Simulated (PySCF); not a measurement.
# CdSi (triplet): spin, charge, geometry and surroundings, part 2 of 2

PySCF 2.14.0; each run moves one setting of the base script, with the edits that it forces. Earlier steps stand in the parts before.

**6. Bond 25 Å**

Variant 4 changes bond length: 2.515 Å → 25 Å.

input.py

```python
from pyscf import gto, dft

mol = gto.M(
    atom='Cd 0 0 0; Si 0 0 25',
    basis='def2-svpd',
    ecp={'Cd': 'def2-svpd'},
    charge=0,
    spin=2,
    verbose=4,
)
mf = dft.UKS(mol, xc='r2scan')
mf.kernel()
mf.dip_moment()
print('orbital energies (hartree):', [e[max(0, n-3):n+3].round(4) for e, n in zip(mf.mo_energy, mol.nelec)])
```

Started as:

```console
$ OMP_NUM_THREADS=1 python input.py
```

Output:

```text
PySCF version 2.14.0

[INPUT] verbose = 4
[INPUT] num. atoms = 2
[INPUT] num. electrons = 34
[INPUT] charge = 0
[INPUT] spin (= nelec alpha-beta = 2S) = 2
[INPUT] symmetry False subgroup None
[INPUT] Mole.unit = angstrom
[INPUT] Symbol           X                Y                Z      unit          X                Y                Z       unit  Magmom
[INPUT]  1 Cd     0.000000000000   0.000000000000   0.000000000000 AA    0.000000000000   0.000000000000   0.000000000000 Bohr   0.0
[INPUT]  2 Si     0.000000000000   0.000000000000  25.000000000000 AA    0.000000000000   0.000000000000  47.243153114127 Bohr   0.0

nuclear repulsion = 5.926784762304
number of shells = 22
number of NR pGTOs = 102
number of NR cGTOs = 58
basis = def2-svpd
ecp = {'Cd': 'def2-svpd'}

******** <class 'pyscf.dft.uks.UKS'> ********
method = UKS
initial guess = minao
damping factor = 0
level_shift factor = 0
DIIS = <class 'pyscf.scf.diis.CDIIS'>
diis_start_cycle = 1
diis_space = 8
diis_damp = 0
SCF conv_tol = 1e-09
SCF conv_tol_grad = None
SCF max_cycles = 50
direct_scf = True
direct_scf_tol = 1e-13
number electrons alpha = 18  beta = 16
XC library pyscf.dft.libxc version 7.0.0
    S. Lehtola, C. Steigemann, M. J.T. Oliveira, and M. A.L. Marques.,  SoftwareX 7, 1–5 (2018)
XC functionals = r2scan
    J. W. Furness, A. D. Kaplan, J. Ning, J. P. Perdew, and J. Sun.,  J. Phys. Chem. Lett. 11, 8208-8215 (2020)
    J. W. Furness, A. D. Kaplan, J. Ning, J. P. Perdew, and J. Sun.,  J. Phys. Chem. Lett. 11, 9248-9248 (2020)
    J. W. Furness, A. D. Kaplan, J. Ning, J. P. Perdew, and J. Sun.,  J. Phys. Chem. Lett. 11, 8208-8215 (2020)
    J. W. Furness, A. D. Kaplan, J. Ning, J. P. Perdew, and J. Sun.,  J. Phys. Chem. Lett. 11, 9248-9248 (2020)
radial grids:
    Treutler-Ahlrichs [JCP 102, 346 (1995); DOI:10.1063/1.469408] (M4) radial grids

becke partition: Becke, JCP 88, 2547 (1988); DOI:10.1063/1.454033
pruning grids: <function nwchem_prune>
grids dens level: 3
symmetrized grids: False
atomic radii adjust function: <function treutler_atomic_radii_adjust>
small_rho_cutoff = 0
Set gradient conv threshold to 3.16228e-05
tot grids = 41576
init E= -442.939139509835
[... the frontier-level lines of each cycle are left out ...]

cycle= 1 E= -449.842687190386  delta_E= -6.9  |g|= 1.72  |ddm|= 3.93

cycle= 2 E= -276.38016235306  delta_E=  173  |g|= 5.77  |ddm|= 15.1

cycle= 3 E= -393.755916990724  delta_E= -117  |g|= 3.64  |ddm|= 14.2

cycle= 4 E= -455.490653893457  delta_E= -61.7  |g|= 0.631  |ddm|= 7.27
cycle= 5 E= -451.551024929815  delta_E= 3.94  |g|= 0.789  |ddm|= 3.53

cycle= 6 E= -450.405857671112  delta_E= 1.15  |g|= 1.42  |ddm|= 3.57

cycle= 7 E= -450.420189744689  delta_E= -0.0143  |g|= 1.41  |ddm|= 0.0881
cycle= 8 E= -450.434343656907  delta_E= -0.0142  |g|= 1.41  |ddm|= 0.131
cycle= 9 E= -450.44058477321  delta_E= -0.00624  |g|=  1.4  |ddm|= 0.605
cycle= 10 E= -455.787298629752  delta_E= -5.35  |g|= 0.43  |ddm|= 1.61
[... 20 lines of further cycles left out ...]
cycle= 31 E= -457.040436191782  delta_E= -1.73e-07  |g|= 3.17e-05  |ddm|= 0.0209
cycle= 32 E= -457.040436188241  delta_E= 3.54e-09  |g|= 2.99e-05  |ddm|= 0.00054
cycle= 33 E= -457.040436243213  delta_E= -5.5e-08  |g|= 5.79e-05  |ddm|= 0.00978
cycle= 34 E= -457.040436172212  delta_E= 7.1e-08  |g|= 9.42e-06  |ddm|= 0.0122
cycle= 35 E= -457.040436225618  delta_E= -5.34e-08  |g|= 0.000211  |ddm|= 0.0449
cycle= 36 E= -457.040436261578  delta_E= -3.6e-08  |g|= 1.55e-05  |ddm|= 0.03
cycle= 37 E= -457.040436277694  delta_E= -1.61e-08  |g|= 2.2e-05  |ddm|= 0.00414
cycle= 38 E= -457.04043630299  delta_E= -2.53e-08  |g|= 1.15e-05  |ddm|= 0.0111
cycle= 39 E= -457.040436305209  delta_E= -2.22e-09  |g|= 6.82e-06  |ddm|= 0.00289
cycle= 40 E= -457.040436305836  delta_E= -6.26e-10  |g|= 5.67e-06  |ddm|= 0.00214
Extra cycle  E= -457.040436305888  delta_E= -5.2e-11  |g|= 1.3e-06  |ddm|= 9.9e-06
converged SCF energy = -457.040436305888  <S^2> = 2.0089119  2S+1 = 3.0059354
Dipole moment(X, Y, Z, Debye): -0.00000, -0.00000,  0.00010
orbital energies (hartree): [array([-0.2146, -0.1779, -0.1779, -0.1479, -0.0244, -0.0244]), array([-0.4407, -0.3525, -0.2146, -0.129 , -0.076 , -0.076 ])]
```

It took 11 s on 1 thread of Intel Xeon 6975P-C, shared host.

The geometry (25 Å) was meant as a poor choice, so the numbers below may not describe CdSi (triplet) as the base run means it. This run: E(SCF) = -457.040436 Eh (+0.9313 eV from the base), ⟨S²⟩ = 2.009, μ = 0.00 D.

**7. Charge +1 (doublet)**

Variant 5 changes charge: 0 → 1; spin (2S): 2 → 1.

input.py

```python
from pyscf import gto, dft

mol = gto.M(
    atom='Cd 0 0 0; Si 0 0 2.515',
    basis='def2-svpd',
    ecp={'Cd': 'def2-svpd'},
    charge=1,
    spin=1,
    verbose=4,
)
mf = dft.UKS(mol, xc='r2scan')
mf.kernel()
mf.dip_moment()
print('orbital energies (hartree):', [e[max(0, n-3):n+3].round(4) for e, n in zip(mf.mo_energy, mol.nelec)])
```

Started as:

```console
$ OMP_NUM_THREADS=1 python input.py
```

Output:

```text
PySCF version 2.14.0

[INPUT] verbose = 4
[INPUT] num. atoms = 2
[INPUT] num. electrons = 33
[INPUT] charge = 1
[INPUT] spin (= nelec alpha-beta = 2S) = 1
[INPUT] symmetry False subgroup None
[INPUT] Mole.unit = angstrom
[INPUT] Symbol           X                Y                Z      unit          X                Y                Z       unit  Magmom
[INPUT]  1 Cd     0.000000000000   0.000000000000   0.000000000000 AA    0.000000000000   0.000000000000   0.000000000000 Bohr   0.0
[INPUT]  2 Si     0.000000000000   0.000000000000   2.515000000000 AA    0.000000000000   0.000000000000   4.752661203281 Bohr   0.0

nuclear repulsion = 58.9143614543141
number of shells = 22
number of NR pGTOs = 102
number of NR cGTOs = 58
basis = def2-svpd
ecp = {'Cd': 'def2-svpd'}

******** <class 'pyscf.dft.uks.UKS'> ********
method = UKS
initial guess = minao
damping factor = 0
level_shift factor = 0
DIIS = <class 'pyscf.scf.diis.CDIIS'>
diis_start_cycle = 1
diis_space = 8
diis_damp = 0
SCF conv_tol = 1e-09
SCF conv_tol_grad = None
SCF max_cycles = 50
direct_scf = True
direct_scf_tol = 1e-13
number electrons alpha = 17  beta = 16
XC library pyscf.dft.libxc version 7.0.0
    S. Lehtola, C. Steigemann, M. J.T. Oliveira, and M. A.L. Marques.,  SoftwareX 7, 1–5 (2018)
XC functionals = r2scan
    J. W. Furness, A. D. Kaplan, J. Ning, J. P. Perdew, and J. Sun.,  J. Phys. Chem. Lett. 11, 8208-8215 (2020)
    J. W. Furness, A. D. Kaplan, J. Ning, J. P. Perdew, and J. Sun.,  J. Phys. Chem. Lett. 11, 9248-9248 (2020)
    J. W. Furness, A. D. Kaplan, J. Ning, J. P. Perdew, and J. Sun.,  J. Phys. Chem. Lett. 11, 8208-8215 (2020)
    J. W. Furness, A. D. Kaplan, J. Ning, J. P. Perdew, and J. Sun.,  J. Phys. Chem. Lett. 11, 9248-9248 (2020)
radial grids:
    Treutler-Ahlrichs [JCP 102, 346 (1995); DOI:10.1063/1.469408] (M4) radial grids

becke partition: Becke, JCP 88, 2547 (1988); DOI:10.1063/1.454033
pruning grids: <function nwchem_prune>
grids dens level: 3
symmetrized grids: False
atomic radii adjust function: <function treutler_atomic_radii_adjust>
small_rho_cutoff = 0
Set gradient conv threshold to 3.16228e-05
tot grids = 41576
init E= -443.061473620628

[... the frontier-level lines of each cycle are left out ...]

cycle= 1 E= -454.930446803984  delta_E= -11.9  |g|= 1.56  |ddm|= 3.97
cycle= 2 E= -414.201903816901  delta_E= 40.7  |g|= 4.79  |ddm|= 15.1
cycle= 3 E= -456.723015494393  delta_E= -42.5  |g|= 0.339  |ddm|= 14.4
cycle= 4 E= -456.798853202892  delta_E= -0.0758  |g|= 0.116  |ddm|= 0.793
cycle= 5 E= -456.800707154124  delta_E= -0.00185  |g|= 0.0847  |ddm|= 0.249
cycle= 6 E= -456.804718870105  delta_E= -0.00401  |g|= 0.00924  |ddm|= 0.163
cycle= 7 E= -456.80480319218  delta_E= -8.43e-05  |g|= 0.00593  |ddm|= 0.0432
cycle= 8 E= -456.804857288192  delta_E= -5.41e-05  |g|= 0.000807  |ddm|= 0.0219
cycle= 9 E= -456.804860613914  delta_E= -3.33e-06  |g|= 0.000405  |ddm|= 0.0069
cycle= 10 E= -456.804861714942  delta_E= -1.1e-06  |g|= 0.000239  |ddm|= 0.00417
[... 24 lines of further cycles left out ...]
cycle= 35 E= -456.804861675156  delta_E= 5.96e-08  |g|= 1.84e-05  |ddm|= 0.00459
cycle= 36 E= -456.804861426013  delta_E= 2.49e-07  |g|= 5.71e-05  |ddm|= 0.0236
cycle= 37 E= -456.804861176043  delta_E= 2.5e-07  |g|= 0.000363  |ddm|= 0.0539
cycle= 38 E= -456.804861285556  delta_E= -1.1e-07  |g|= 0.000161  |ddm|= 0.0359
cycle= 39 E= -456.804861282377  delta_E= 3.18e-09  |g|= 0.000133  |ddm|= 0.0067
cycle= 40 E= -456.804861306012  delta_E= -2.36e-08  |g|= 0.000102  |ddm|= 0.00508
cycle= 41 E= -456.804861301543  delta_E= 4.47e-09  |g|= 6.99e-05  |ddm|= 0.00646
cycle= 42 E= -456.804861305191  delta_E= -3.65e-09  |g|= 3.48e-05  |ddm|= 0.00449
cycle= 43 E= -456.8048613071  delta_E= -1.91e-09  |g|= 6.75e-06  |ddm|= 0.000761
cycle= 44 E= -456.804861307163  delta_E= -6.39e-11  |g|= 3.61e-07  |ddm|= 0.000141
Extra cycle  E= -456.804861307164  delta_E= -3.41e-13  |g|= 3.46e-07  |ddm|= 1.88e-06
converged SCF energy = -456.804861307164  <S^2> = 0.76066264  2S+1 = 2.0106344

WARN: System has nonzero charge 1; the dipole moment is origin-dependent.
Location of origin: [0. 0. 0.]

Dipole moment(X, Y, Z, Debye):  0.00000,  0.00000,  4.20242
orbital energies (hartree): [array([-0.6389, -0.4552, -0.3917, -0.3622, -0.3264, -0.2123]), array([-0.7015, -0.6093, -0.4471, -0.3528, -0.3202, -0.3059])]
```

Wall time 11 s (1 thread of Intel Xeon 6975P-C, shared host).

This run: E(SCF) = -456.804861 Eh (+7.3417 eV from the base), ⟨S²⟩ = 0.761.

The dipole of an ion depends on the origin.

**8. Electric field 0.2 a.u.**

Variant 6 changes electric field: none → 0.2 a.u.

input.py

```python
from pyscf import gto, dft

mol = gto.M(
    atom='Cd 0 0 0; Si 0 0 2.515',
    basis='def2-svpd',
    ecp={'Cd': 'def2-svpd'},
    charge=0,
    spin=2,
    verbose=4,
)
mf = dft.UKS(mol, xc='r2scan')
field = 0.2  # electric field along z, atomic units
h = mf.get_hcore() + field*mol.intor('int1e_r')[2]
mf.get_hcore = lambda *args: h
e_nuc = mol.energy_nuc() - field*mol.atom_charges() @ mol.atom_coords()[:, 2]
mf.energy_nuc = lambda *args: e_nuc
mf.kernel()
mf.dip_moment()
print('orbital energies (hartree):', [e[max(0, n-3):n+3].round(4) for e, n in zip(mf.mo_energy, mol.nelec)])
```

Started as:

```console
$ OMP_NUM_THREADS=1 python input.py
```

Output:

```text
PySCF version 2.14.0

[INPUT] verbose = 4
[INPUT] num. atoms = 2
[INPUT] num. electrons = 34
[INPUT] charge = 0
[INPUT] spin (= nelec alpha-beta = 2S) = 2
[INPUT] symmetry False subgroup None
[INPUT] Mole.unit = angstrom
[INPUT] Symbol           X                Y                Z      unit          X                Y                Z       unit  Magmom
[INPUT]  1 Cd     0.000000000000   0.000000000000   0.000000000000 AA    0.000000000000   0.000000000000   0.000000000000 Bohr   0.0
[INPUT]  2 Si     0.000000000000   0.000000000000   2.515000000000 AA    0.000000000000   0.000000000000   4.752661203281 Bohr   0.0

nuclear repulsion = 58.9143614543141
number of shells = 22
number of NR pGTOs = 102
number of NR cGTOs = 58
basis = def2-svpd
ecp = {'Cd': 'def2-svpd'}

******** <class 'pyscf.dft.uks.UKS'> ********
method = UKS
initial guess = minao
damping factor = 0
level_shift factor = 0
DIIS = <class 'pyscf.scf.diis.CDIIS'>
diis_start_cycle = 1
diis_space = 8
diis_damp = 0
SCF conv_tol = 1e-09
SCF conv_tol_grad = None
SCF max_cycles = 50
direct_scf = True
direct_scf_tol = 1e-13
number electrons alpha = 18  beta = 16
XC library pyscf.dft.libxc version 7.0.0
    S. Lehtola, C. Steigemann, M. J.T. Oliveira, and M. A.L. Marques.,  SoftwareX 7, 1–5 (2018)
XC functionals = r2scan
    J. W. Furness, A. D. Kaplan, J. Ning, J. P. Perdew, and J. Sun.,  J. Phys. Chem. Lett. 11, 8208-8215 (2020)
    J. W. Furness, A. D. Kaplan, J. Ning, J. P. Perdew, and J. Sun.,  J. Phys. Chem. Lett. 11, 9248-9248 (2020)
    J. W. Furness, A. D. Kaplan, J. Ning, J. P. Perdew, and J. Sun.,  J. Phys. Chem. Lett. 11, 8208-8215 (2020)
    J. W. Furness, A. D. Kaplan, J. Ning, J. P. Perdew, and J. Sun.,  J. Phys. Chem. Lett. 11, 9248-9248 (2020)
radial grids:
    Treutler-Ahlrichs [JCP 102, 346 (1995); DOI:10.1063/1.469408] (M4) radial grids

becke partition: Becke, JCP 88, 2547 (1988); DOI:10.1063/1.454033
pruning grids: <function nwchem_prune>
grids dens level: 3
symmetrized grids: False
atomic radii adjust function: <function treutler_atomic_radii_adjust>
small_rho_cutoff = 0
Set gradient conv threshold to 3.16228e-05
tot grids = 41576
init E= -443.067195257151
[... the frontier-level lines of each cycle are left out ...]

cycle= 1 E= -457.986689387835  delta_E= -14.9  |g|= 1.75  |ddm|= 14.7

cycle= 2 E= -429.998704921132  delta_E=   28  |g|= 5.53  |ddm|= 20.1

cycle= 3 E= -459.716450628313  delta_E= -29.7  |g|= 0.96  |ddm|= 12.5

cycle= 4 E= -459.985620062912  delta_E= -0.269  |g|= 0.35  |ddm|= 3.71

cycle= 5 E= -460.021656661587  delta_E= -0.036  |g|= 0.0974  |ddm|=  1.8

cycle= 6 E= -460.030894429065  delta_E= -0.00924  |g|= 0.0131  |ddm|= 0.624

cycle= 7 E= -460.03107105956  delta_E= -0.000177  |g|= 0.00324  |ddm|= 0.13

cycle= 8 E= -460.031084557492  delta_E= -1.35e-05  |g|= 0.00222  |ddm|= 0.0432

cycle= 9 E= -460.031088888156  delta_E= -4.33e-06  |g|= 0.0005  |ddm|= 0.0128

cycle= 10 E= -460.031089122795  delta_E= -2.35e-07  |g|= 2.44e-05  |ddm|= 0.00365

cycle= 11 E= -460.031089123506  delta_E= -7.11e-10  |g|= 1.69e-05  |ddm|= 0.000241

Extra cycle  E= -460.03108912334  delta_E= 1.66e-10  |g|= 2.44e-05  |ddm|= 0.00018
converged SCF energy = -460.03108912334  <S^2> = 2.0091659  2S+1 = 3.0061044
Dipole moment(X, Y, Z, Debye):  0.00000, -0.00000, 63.98292
orbital energies (hartree): [array([-0.2962, -0.2315, -0.1295, -0.1137,  0.052 ,  0.0625]), array([-0.4615, -0.461 , -0.2585, -0.1567, -0.0855, -0.0669])]
```

It took 3.6 s on 1 thread of Intel Xeon 6975P-C, shared host.

The electric field (0.2 a.u.) was meant as a poor choice, so the numbers below may not describe CdSi (triplet) as the base run means it. Outcome: E(SCF) = -460.031089 Eh, 11 cycles, ⟨S²⟩ = 2.009, μ = 63.98 D (reversed against the base).

**9. All runs together**

The summary covers parts 1 to 2.

| run | E(SCF) (hartree) | from base (eV) | cycles | gap, α spin (eV) | SCF dipole (D) |
| --- | --- | --- | --- | --- | --- |
| base | -457.074662 | 0 | 13 | 1.21 | 2.50 |
| bond 2.44 Å | -457.073736 | +0.0252 | 13 | 1.30 | 2.49 |
| bond 2.213 Å | -457.059426 | +0.4146 | 14 | 1.63 | 2.42 |
| bond 2.59 Å | -457.074497 | +0.0045 | 13 | 1.13 | 2.49 |
| bond 25 Å (poor choice) | -457.040436 | +0.9313 | 40 | 0.82 | 0.00 |
| charge +1 (doublet) | -456.804861 | +7.3417 | 44 | 0.80 | n/a |
| electric field 0.2 a.u. (poor choice) | -460.031089 | not comparable | 11 | 0.43 | 63.98 |

**Reading.** The largest comparable shift of the SCF energy, +0.931 eV, comes with the run “bond 25 Å”. At the SCF level, going to the doublet with one electron fewer costs 7.34 eV at fixed geometry. Rows marked «poor choice» come from settings spoiled on purpose.
